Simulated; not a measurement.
**BGeH₄NO: single points with varied inputs**

Aim: run BGeH₄NO under a spread of inputs, and see what each costs and gives.

The runs use an electronic-structure code, Gaussian basis; the settings change from run to run.

**1. The relaxed structure**

An earlier PBE0-D4 in a triple-zeta def2 set relaxation fixed the geometry.

SMILES `[NH2][GeH]1[BH][O]1`, 8 atoms, charge 0, spin multiplicity 1.

Atoms are counted from 1 here; the program's logs count them from 0.

Bond lengths: N1–Ge2 1.806 Å, N1–H5 1.007 Å, N1–H6 1.006 Å, Ge2–B3 2.049 Å, Ge2–O4 2.110 Å, Ge2–H7 1.539 Å, B3–O4 1.280 Å, B3–H8 1.192 Å. Angles: Ge2–N1–H5 120.4°, Ge2–N1–H6 119.9°, H5–N1–H6 112.2°, N1–Ge2–B3 122.3°, N1–Ge2–O4 110.2°, N1–Ge2–H7 104.2°, B3–Ge2–O4 35.8°, B3–Ge2–H7 121.1°, O4–Ge2–H7 98.3°, Ge2–B3–O4 74.7°, Ge2–B3–H8 143.9°, O4–B3–H8 141.4°, Ge2–O4–B3 69.5°.

**2. r2SCAN/cc-pVTZ**

This run has coordinates scaled by 0.96, D3(BJ) with three-body dispersion.

in.yaml

```yaml
crystal:
  periodic: [false, false, false]
  atoms:
    - {symbol: N, position_ang: [-0.683930, 1.389648, -0.121485]}
    - {symbol: Ge, position_ang: [0.584744, 0.277629, 0.278715]}
    - {symbol: B, position_ang: [0.264929, -1.651063, 0.491894]}
    - {symbol: O, position_ang: [0.327821, -1.464984, -0.720770]}
    - {symbol: H, position_ang: [-0.666051, 1.872688, -0.958917]}
    - {symbol: H, position_ang: [-1.584995, 1.221486, 0.183640]}
    - {symbol: H, position_ang: [1.756602, 0.779528, -0.467420]}
    - {symbol: H, position_ang: [0.089294, -2.479750, 1.260776]}
basis:
  gaussian: {orbitals: cc-pVTZ}
hamiltonian: {xc: {name: r2SCAN}, dispersion: d3bjatm}
output: {forces: true}
```

Started as:

```bash
dft run in.yaml --threads 2 --pin off --events-out ev --progress --plain --max-ram 4352MiB
```

Standard output, shortened:

```text
Functional definition: r2SCAN
  name "r2SCAN"
  cite "Furness, Kaplan, Ning, Perdew & Sun, J. Phys. Chem. Lett. 11, 8208 (2020) doi:10.1021/acs.jpclett.0c02405"
  cite "Furness, Kaplan, Ning, Perdew & Sun, J. Phys. Chem. Lett. 11, 9248 (2020) doi:10.1021/acs.jpclett.0c03077"
  parent r2scan
[...]
1151 factors; their error is unknown
[...]
mean field -60797.24570839 eV, -2234.2575699300 hartree, gradient 1.6e-5 eV, S^2 0.000000; 0 other end points of the search recorded, 0 dependent functions left out
[...]
reference -60797.24572060 eV, -2234.2575703786 hartree; 28, 28 occupied and 161, 161 virtual orbitals, 1151 factors
Total energy: -60797.28275654 eV, -2234.2589314246 hartree
Atom 0 at    -0.683930     1.389648    -0.121485 Å, force     0.208014     0.576978     0.518481 eV/Å
Atom 1 at     0.584744     0.277629     0.278715 Å, force     1.109104    -0.213156     1.238550 eV/Å
Atom 2 at     0.264929    -1.651063     0.491894 Å, force    -0.138547    -0.623654     3.454797 eV/Å
Atom 3 at     0.327821    -1.464984    -0.720770 Å, force     0.105474     0.076565    -4.404470 eV/Å
Atom 4 at    -0.666051     1.872688    -0.958917 Å, force     0.023496     1.117568    -1.789470 eV/Å
Atom 5 at    -1.584995     1.221486     0.183640 Å, force    -1.976892    -0.265583     0.708586 eV/Å
Atom 6 at     1.756602     0.779528    -0.467420 Å, force     0.883907     0.338298    -0.518067 eV/Å
Atom 7 at     0.089294    -2.479750     1.260776 Å, force    -0.214556    -1.007015     0.791592 eV/Å
Dipole moment:    -0.200340     0.271983     0.089898 e Å
```

Wall time 2.5 s (2 threads of Intel Xeon 6975P-C, shared host); peak memory 0.25 GiB.

Largest force 4.406 eV/Å, dipole 1.68 D.

**3. B97/aug-pcseg-2**

Set apart from the defaults: charge +1, multiplicity 2, a point charge of 0.50 e beside it.

in.yaml

```yaml
crystal:
  periodic: [false, false, false]
  atoms:
    - {symbol: N, position_ang: [-0.712427, 1.447550, -0.126547]}
    - {symbol: Ge, position_ang: [0.609109, 0.289196, 0.290328]}
    - {symbol: B, position_ang: [0.275968, -1.719857, 0.512390]}
    - {symbol: O, position_ang: [0.341481, -1.526025, -0.750802]}
    - {symbol: H, position_ang: [-0.693803, 1.950717, -0.998872]}
    - {symbol: H, position_ang: [-1.651037, 1.272381, 0.191292]}
    - {symbol: H, position_ang: [1.829794, 0.812009, -0.486895]}
    - {symbol: H, position_ang: [0.093014, -2.583072, 1.313308]}
basis:
  gaussian: {orbitals: aug-pcseg-2, point_charges: [{charge: 0.50, position_ang: [5.017, -0.986, 0.828]}]}
total_charge: 1
magnetization: {spin_polarized: true, initial_magnetization: 1}
hamiltonian: {xc: {name: B97}}
```

Same command.

Standard output, shortened:

```text
Functional definition: B97
  name "B97"
  cite "Becke, J. Chem. Phys. 107, 8554 (1997) doi:10.1063/1.475007"
[...]
      + integral(e_c_pw_opposite_spin*poly(b97_u_opposite, cos0, cos1, cos2))
1284 factors; their error is unknown
[...]
mean field -60786.02728811 eV, -2233.8453005890 hartree, gradient 2.1e-5 eV, S^2 0.759292; 2 other end points of the search recorded, 0 dependent functions left out
reference -60786.02732301 eV, -2233.8453018714 hartree; 28, 27 occupied and 261, 262 virtual orbitals, 1284 factors
Total energy: -60786.02732301 eV, -2233.8453018714 hartree
```

It took 19 s on 2 threads of Intel Xeon 6975P-C, shared host; peak memory 1.2 GiB.

⟨S²⟩ 0.759.

**4. B3LYP5/x2c-TZVPPall**

This run has density fitting with def2-universal-jkfit.

Edit in.yaml of step 3 so:

```diff
@@ -12,5 +12,4 @@
 basis:
-  gaussian: {orbitals: aug-pcseg-2, point_charges: [{charge: 0.50, position_ang: [5.017, -0.986, 0.828]}]}
-total_charge: 1
-magnetization: {spin_polarized: true, initial_magnetization: 1}
-hamiltonian: {xc: {name: B97}}
+  gaussian: {orbitals: x2c-TZVPPall, fitting: {mean_field: def2-universal-jkfit}}
+hamiltonian: {xc: {name: B3LYP5}}
+output: {forces: true}
```

Same command.

Standard output, shortened:

```text
Functional definition: B3LYP5
  name "B3LYP5"
  cite "Stephens, Devlin, Chabalowski & Frisch, J. Phys. Chem. 98, 11623 (1994) doi:10.1021/j100096a001"
  cite "Becke, Phys. Rev. A 38, 3098 (1988) doi:10.1103/PhysRevA.38.3098"
  cite "Lee, Yang & Parr, Phys. Rev. B 37, 785 (1988) doi:10.1103/PhysRevB.37.785"
  cite "Vosko, Wilk & Nusair, Can. J. Phys. 58, 1200 (1980) doi:10.1139/p80-159"
[...]
567 factors; integrals over basis functions are off by at most 1.1e0 eV
[...]
mean field -61390.68344563 eV, -2256.0660045271 hartree, gradient 4.2e-5 eV, S^2 0.000000; 0 other end points of the search recorded, 0 dependent functions left out
[...]
reference -61390.68369096 eV, -2256.0660135428 hartree; 28, 28 occupied and 169, 169 virtual orbitals, 567 factors
Total energy: -61390.68369096 eV, -2256.0660135428 hartree
Relativity: scalar
Atom 0 at    -0.712427     1.447550    -0.126547 Å, force    -0.171218     0.208545    -0.089765 eV/Å
Atom 1 at     0.609109     0.289196     0.290328 Å, force     0.334855     0.204541     0.342394 eV/Å
Atom 2 at     0.275968    -1.719857     0.512390 Å, force    -0.045930    -0.263367    -0.140042 eV/Å
Atom 3 at     0.341481    -1.526025    -0.750802 Å, force    -0.039038    -0.296904    -0.012210 eV/Å
Atom 4 at    -0.693803     1.950717    -0.998872 Å, force    -0.023139     0.022435    -0.025359 eV/Å
Atom 5 at    -1.651037     1.272381     0.191292 Å, force    -0.030468    -0.002305    -0.003268 eV/Å
Atom 6 at     1.829794     0.812009    -0.486895 Å, force    -0.050086    -0.002107    -0.026952 eV/Å
Atom 7 at     0.093014    -2.583072     1.313308 Å, force     0.025024     0.129163    -0.044798 eV/Å
Dipole moment:    -0.155751     0.250713     0.203018 e Å
```

Run time: 1.9 s. Hardware: 2 threads of Intel Xeon 6975P-C, shared host; peak memory 0.31 GiB.

Largest force 0.521 eV/Å, dipole 1.72 D.

**5. SPW92/def2-mTZVP**

Set apart from the defaults: atoms shaken by 0.15 Å.

in.yaml

```yaml
crystal:
  periodic: [false, false, false]
  atoms:
    - {symbol: N, position_ang: [-0.486621, 1.413836, 0.073770]}
    - {symbol: Ge, position_ang: [0.497645, 0.067440, 0.125288]}
    - {symbol: B, position_ang: [-0.106040, -1.840852, 0.417163]}
    - {symbol: O, position_ang: [0.389626, -1.498579, -0.771212]}
    - {symbol: H, position_ang: [-0.710082, 2.152237, -0.957601]}
    - {symbol: H, position_ang: [-1.699180, 1.040156, 0.311348]}
    - {symbol: H, position_ang: [1.795638, 0.901511, -0.492440]}
    - {symbol: H, position_ang: [0.383315, -2.654405, 1.280510]}
basis:
  gaussian: {orbitals: def2-mTZVP}
hamiltonian: {xc: {name: SPW92}}
```

Launched as before.

Standard output:

```text
Functional definition: SPW92
  name "SPW92"
  cite "Dirac, Proc. Camb. Phil. Soc. 26, 376 (1930) doi:10.1017/S0305004100016108"
  cite "Slater, Phys. Rev. 81, 385 (1951) doi:10.1103/PhysRev.81.385"
  cite "Perdew & Wang, Phys. Rev. B 45, 13244 (1992) doi:10.1103/PhysRevB.45.13244"
  exchange = slater_x
  correlation = pw_c
983 factors; their error is unknown
mean field evaluation 1: about -60658.1325 eV, gradient 9.5e1 eV
mean field evaluation 2: about -60553.2961 eV, gradient 2.1e2 eV
mean field evaluation 4: about -60671.8616 eV, gradient 3.7e1 eV
mean field evaluation 8: about -60674.3758 eV, gradient 3.1e-1 eV
mean field evaluation 16: about -60674.3514 eV, gradient 1.1e-3 eV
mean field -60674.35142256 eV, -2229.7412882267 hartree, gradient 5.2e-5 eV, S^2 0.000000; 0 other end points of the search recorded, 0 dependent functions left out
reference -60674.35146269 eV, -2229.7412897014 hartree; 28, 28 occupied and 82, 82 virtual orbitals, 983 factors
Total energy: -60674.35146269 eV, -2229.7412897014 hartree
```

It took 0.45 s on 2 threads of Intel Xeon 6975P-C, shared host.

**6. SVWN5/6-31G**

in.yaml

```yaml
crystal:
  periodic: [false, false, false]
  atoms:
    - {symbol: N, position_ang: [-0.712427, 1.447550, -0.126547]}
    - {symbol: Ge, position_ang: [0.609109, 0.289196, 0.290328]}
    - {symbol: B, position_ang: [0.275968, -1.719857, 0.512390]}
    - {symbol: O, position_ang: [0.341481, -1.526025, -0.750802]}
    - {symbol: H, position_ang: [-0.693803, 1.950717, -0.998872]}
    - {symbol: H, position_ang: [-1.651037, 1.272381, 0.191292]}
    - {symbol: H, position_ang: [1.829794, 0.812009, -0.486895]}
    - {symbol: H, position_ang: [0.093014, -2.583072, 1.313308]}
basis:
  gaussian: {orbitals: 6-31G}
hamiltonian: {xc: {name: SVWN5}}
output: {forces: true}
```

The command is unchanged.

Standard output, shortened:

```text
Functional definition: SVWN5
  name "SVWN5"
  cite "Dirac, Proc. Camb. Phil. Soc. 26, 376 (1930) doi:10.1017/S0305004100016108"
  cite "Slater, Phys. Rev. 81, 385 (1951) doi:10.1103/PhysRev.81.385"
  cite "Vosko, Wilk & Nusair, Can. J. Phys. 58, 1200 (1980) doi:10.1139/p80-159"
[...]
713 factors; integrals over basis functions are off by at most 3.9e-4 eV
[...]
mean field -60665.96466838 eV, -2229.4330806952 hartree, gradient 1.2e-5 eV, S^2 0.000000; 0 other end points of the search recorded, 0 dependent functions left out
[...]
reference -60665.96470286 eV, -2229.4330819624 hartree; 28, 28 occupied and 36, 36 virtual orbitals, 713 factors
Total energy: -60665.96470286 eV, -2229.4330819624 hartree
Atom 0 at    -0.712427     1.447550    -0.126547 Å, force     0.500726    -0.770414    -0.110464 eV/Å
Atom 1 at     0.609109     0.289196     0.290328 Å, force    -0.102181     0.649822     0.539989 eV/Å
Atom 2 at     0.275968    -1.719857     0.512390 Å, force    -0.113663    -0.125928     1.533662 eV/Å
Atom 3 at     0.341481    -1.526025    -0.750802 Å, force     0.042737    -0.203447    -1.942615 eV/Å
Atom 4 at    -0.693803     1.950717    -0.998872 Å, force     0.175330     0.531129    -0.496302 eV/Å
Atom 5 at    -1.651037     1.272381     0.191292 Å, force    -0.576251    -0.002749     0.504043 eV/Å
Atom 6 at     1.829794     0.812009    -0.486895 Å, force     0.083823     0.034774    -0.115355 eV/Å
Atom 7 at     0.093014    -2.583072     1.313308 Å, force    -0.010521    -0.113186     0.087042 eV/Å
Dipole moment:    -0.219702     0.305943     0.083192 e Å
```

Wall time 0.7 s (2 threads of Intel Xeon 6975P-C, shared host).

Largest force 1.954 eV/Å, dipole 1.85 D.

**7. wB97X-V/STO-3G**

Options: density fitting with cc-pVTZ-jkfit, high accuracy, the search for lower states set to full.

Edit in.yaml of step 6 so:

```diff
@@ -12,4 +12,5 @@
 basis:
-  gaussian: {orbitals: 6-31G}
-hamiltonian: {xc: {name: SVWN5}}
-output: {forces: true}
+  gaussian: {orbitals: STO-3G, fitting: {mean_field: cc-pVTZ-jkfit}}
+hamiltonian: {xc: {name: wB97X-V}}
+accuracy: high
+scf: {lower_state_search: full}
```

Launched as before.

Standard output, shortened:

```text
Functional definition: wB97X-V
  name "wB97X-V"
  cite "Mardirossian & Head-Gordon, Phys. Chem. Chem. Phys. 16, 9904 (2014) doi:10.1039/C3CP54374A"
  cite "Becke, J. Chem. Phys. 107, 8554 (1997) doi:10.1063/1.475007"
  cite "Vydrov & Van Voorhis, J. Chem. Phys. 133, 244103 (2010) doi:10.1063/1.3521275"
[...]
      + integral(e_c_pw_opposite_spin*poly(b97_u_opposite, cos0, cos1)) + vv10(b, c)
564 factors; integrals over basis functions are off by at most 1.8e-2 eV
564 factors; integrals over basis functions are off by at most 1.3e-9 eV
[...]
mean field -60083.73345793 eV, -2208.0364783617 hartree, gradient 8.4e-8 eV, S^2 0.000000; 0 other end points of the search recorded, 0 dependent functions left out
reference -60083.73345782 eV, -2208.0364783576 hartree; 28, 28 occupied and 9, 9 virtual orbitals, 564 factors
Total energy: -60083.73345782 eV, -2208.0364783576 hartree
```

Wall time 7.5 s (2 threads of Intel Xeon 6975P-C, shared host); peak memory 0.3 GiB.

**8. SPW92/def2-SVPD**

Set apart from the defaults: charge +1, multiplicity 2, restricted open-shell orbitals, density fitting with def2-universal-jkfit.

Edit in.yaml of step 7 so:

```diff
@@ -12,5 +12,6 @@
 basis:
-  gaussian: {orbitals: STO-3G, fitting: {mean_field: cc-pVTZ-jkfit}}
-hamiltonian: {xc: {name: wB97X-V}}
-accuracy: high
-scf: {lower_state_search: full}
+  gaussian: {orbitals: def2-SVPD, fitting: {mean_field: def2-universal-jkfit}}
+total_charge: 1
+magnetization: {spin_polarized: false, initial_magnetization: 1}
+hamiltonian: {xc: {name: SPW92}}
+output: {forces: true}
```

The command is unchanged.

Standard output, shortened:

```text
Functional definition: SPW92
  name "SPW92"
  cite "Dirac, Proc. Camb. Phil. Soc. 26, 376 (1930) doi:10.1017/S0305004100016108"
  cite "Slater, Phys. Rev. 81, 385 (1951) doi:10.1103/PhysRev.81.385"
  cite "Perdew & Wang, Phys. Rev. B 45, 13244 (1992) doi:10.1103/PhysRevB.45.13244"
[...]
567 factors; integrals over basis functions are off by at most 3.5e-1 eV
[...]
mean field -60657.60992708 eV, -2229.1260496156 hartree, gradient 4.7e-5 eV, S^2 0.750000; 1 other end points of the search recorded, 0 dependent functions left out
[...]
reference -60657.60997025 eV, -2229.1260512018 hartree; 28, 27 occupied and 105, 106 virtual orbitals, 567 factors
Total energy: -60657.60997025 eV, -2229.1260512018 hartree
Atom 0 at    -0.712427     1.447550    -0.126547 Å, force     0.765158    -1.769558     0.784903 eV/Å
Atom 1 at     0.609109     0.289196     0.290328 Å, force    -0.067493     1.927511    -1.470165 eV/Å
Atom 2 at     0.275968    -1.719857     0.512390 Å, force    -0.216493    -1.285484    -1.427812 eV/Å
Atom 3 at     0.341481    -1.526025    -0.750802 Å, force    -0.102593     0.505125     1.475065 eV/Å
Atom 4 at    -0.693803     1.950717    -0.998872 Å, force     0.397840     1.033610    -0.613072 eV/Å
Atom 5 at    -1.651037     1.272381     0.191292 Å, force    -0.978415    -0.094363     0.304450 eV/Å
Atom 6 at     1.829794     0.812009    -0.486895 Å, force     0.216071    -0.173732     0.273890 eV/Å
Atom 7 at     0.093014    -2.583072     1.313308 Å, force    -0.014077    -0.143109     0.672742 eV/Å
Dipole moment:    -0.216348     0.031639     0.266622 e Å
```

Run time: 1.4 s. Hardware: 2 threads of Intel Xeon 6975P-C, shared host; peak memory 0.25 GiB.

Largest force 2.425 eV/Å.

**9. LC-wPBE/aug-pcseg-2**

This run has the search for lower states set to off.

Edit in.yaml of step 8 so:

```diff
@@ -12,6 +12,4 @@
 basis:
-  gaussian: {orbitals: def2-SVPD, fitting: {mean_field: def2-universal-jkfit}}
-total_charge: 1
-magnetization: {spin_polarized: false, initial_magnetization: 1}
-hamiltonian: {xc: {name: SPW92}}
-output: {forces: true}
+  gaussian: {orbitals: aug-pcseg-2}
+hamiltonian: {xc: {name: LC-wPBE}}
+scf: {lower_state_search: off}
```

Same command.

Standard output, shortened:

```text
Functional definition: LC-wPBE
  name "LC-wPBE"
  cite "Vydrov & Scuseria, J. Chem. Phys. 125, 234109 (2006) doi:10.1063/1.2409292"
  cite "Heyd & Scuseria, J. Chem. Phys. 120, 7274 (2004) doi:10.1063/1.1668634"
  cite "Ernzerhof & Perdew, J. Chem. Phys. 109, 3313 (1998) doi:10.1063/1.476928"
  cite "Perdew, Burke & Ernzerhof, Phys. Rev. Lett. 77, 3865 (1996) doi:10.1103/PhysRevLett.77.3865"
  parent pbe
[...]
1252 factors; their error is unknown
680 factors; integrals over basis functions are off by at most 3.0e-5 eV
[...]
mean field -60790.15331321 eV, -2233.9969292146 hartree, gradient 3.3e-6 eV, S^2 0.000000; 0 other end points of the search recorded, 0 dependent functions left out
reference -60790.15331322 eV, -2233.9969292150 hartree; 28, 28 occupied and 261, 261 virtual orbitals, 1252 factors
Total energy: -60790.15331322 eV, -2233.9969292150 hartree
Checks for a lower state left out: stability, starts, cluster_reference, orbital_swaps, neighbouring_geometries, increment
```

It took 3 s on 2 threads of Intel Xeon 6975P-C, shared host; peak memory 0.65 GiB.

**10. PBE0-DH/def2-TZVPD**

Set apart from the defaults: the search for lower states set to off.

Edit in.yaml of step 9 so:

```diff
@@ -12,4 +12,5 @@
 basis:
-  gaussian: {orbitals: aug-pcseg-2}
-hamiltonian: {xc: {name: LC-wPBE}}
+  gaussian: {orbitals: def2-TZVPD}
+hamiltonian: {xc: {name: PBE0-DH}}
 scf: {lower_state_search: off}
+output: {forces: true}
```

Launched as before.

Standard output, shortened:

```text
Functional definition: PBE0-DH
  name "PBE0-DH"
  cite "Brémond & Adamo, J. Chem. Phys. 135, 024106 (2011) doi:10.1063/1.3604569"
  cite "Perdew, Burke & Ernzerhof, Phys. Rev. Lett. 77, 3865 (1996) doi:10.1103/PhysRevLett.77.3865"
[...]
1367 factors; integrals over basis functions are off by at most 1.3e-3 eV
[...]
mean field -60780.98404227 eV, -2233.6599647226 hartree, gradient 6.8e-6 eV, S^2 0.000000; 0 other end points of the search recorded, 0 dependent functions left out
12 core orbitals not correlated: weight in the atoms' cores, before any rotation towards them, 1.000 or more for the frozen orbitals, at most 0.000 for the correlated occupied ones
reference -60780.98406822 eV, -2233.6599656765 hartree; 16, 16 occupied and 176, 176 virtual orbitals, 1367 factors
second order -26.98722118 eV of doubles, -0.00000000 eV of singles
[...]
Total energy: -60784.35747087 eV, -2233.7839359372 hartree
Atom 0 at    -0.712427     1.447550    -0.126547 Å, force     0.022250    -0.074136    -0.005641 eV/Å
Atom 1 at     0.609109     0.289196     0.290328 Å, force    -0.086257    -0.032948    -0.248594 eV/Å
Atom 2 at     0.275968    -1.719857     0.512390 Å, force     0.011091    -0.021184    -0.003401 eV/Å
Atom 3 at     0.341481    -1.526025    -0.750802 Å, force     0.010259     0.141994     0.170917 eV/Å
Atom 4 at    -0.693803     1.950717    -0.998872 Å, force    -0.004192    -0.071589     0.118506 eV/Å
Atom 5 at    -1.651037     1.272381     0.191292 Å, force     0.124757     0.028665    -0.051229 eV/Å
Atom 6 at     1.829794     0.812009    -0.486895 Å, force    -0.091171    -0.037795     0.083942 eV/Å
Atom 7 at     0.093014    -2.583072     1.313308 Å, force     0.013263     0.066993    -0.064500 eV/Å
Dipole moment:    -0.139058     0.274143     0.193724 e Å
Checks for a lower state left out: starts, cluster_reference, orbital_swaps, neighbouring_geometries, increment
```

Run time: 10 s. Hardware: 2 threads of Intel Xeon 6975P-C, shared host; peak memory 0.7 GiB.

Largest force 0.265 eV/Å, dipole 1.75 D.

**11. The runs in one table**

| level | charge | multiplicity | geometry | functions | energy (eV) | time |
| --- | --- | --- | --- | --- | --- | --- |
| r2SCAN/cc-pVTZ | 0 | 1 | scaled | 189 | -60797.283 | 2.5 s |
| B97/aug-pcseg-2 | 1 | 2 | relaxed, point charge | 289 | -60786.027 | 19 s |
| B3LYP5/x2c-TZVPPall | 0 | 1 | relaxed | 197 | -61390.684 | 1.9 s |
| SPW92/def2-mTZVP | 0 | 1 | shaken | 110 | -60674.351 | 0.45 s |
| SVWN5/6-31G | 0 | 1 | relaxed | 64 | -60665.965 | 0.7 s |
| wB97X-V/STO-3G | 0 | 1 | relaxed | 37 | -60083.733 | 7.5 s |
| SPW92/def2-SVPD | 1 | 2 | relaxed | 133 | -60657.610 | 1.4 s |
| LC-wPBE/aug-pcseg-2 | 0 | 1 | relaxed | 289 | -60790.153 | 3 s |
| PBE0-DH/def2-TZVPD | 0 | 1 | relaxed | 204 | -60784.357 | 10 s |

**12. Summary of results**

| quantity | value |
| --- | --- |
| runs | 9 |
| quickest | SPW92/def2-mTZVP, 0.45 s |
| slowest | B97/aug-pcseg-2, 19 s |
| spread of total energies, same state and geometry | 1307.0 eV |
| dipole, same state and geometry | 1.72 to 1.85 D |

What this shows: Run time spans a factor of 42, from SPW92/def2-mTZVP to B97/aug-pcseg-2. The jobs differ in tasks and options as well as level. Total energies at one charge and spin differ by 1307 eV between levels, so only differences within one level mean anything. Some of these runs are scalar-relativistic and others not, which shifts the totals of all-electron atoms past neon by eV; core potentials, where a basis has them, take the core out of the total altogether. At the PBE0-D4/def2-TZVP geometry and in the same state, runs without warnings or point charges leave forces up to 1.95 eV/Å (SVWN5/6-31G), against 4.4 eV/Å where the atoms were moved. At that geometry and state the dipole changes by 8 % between the lowest and highest value.
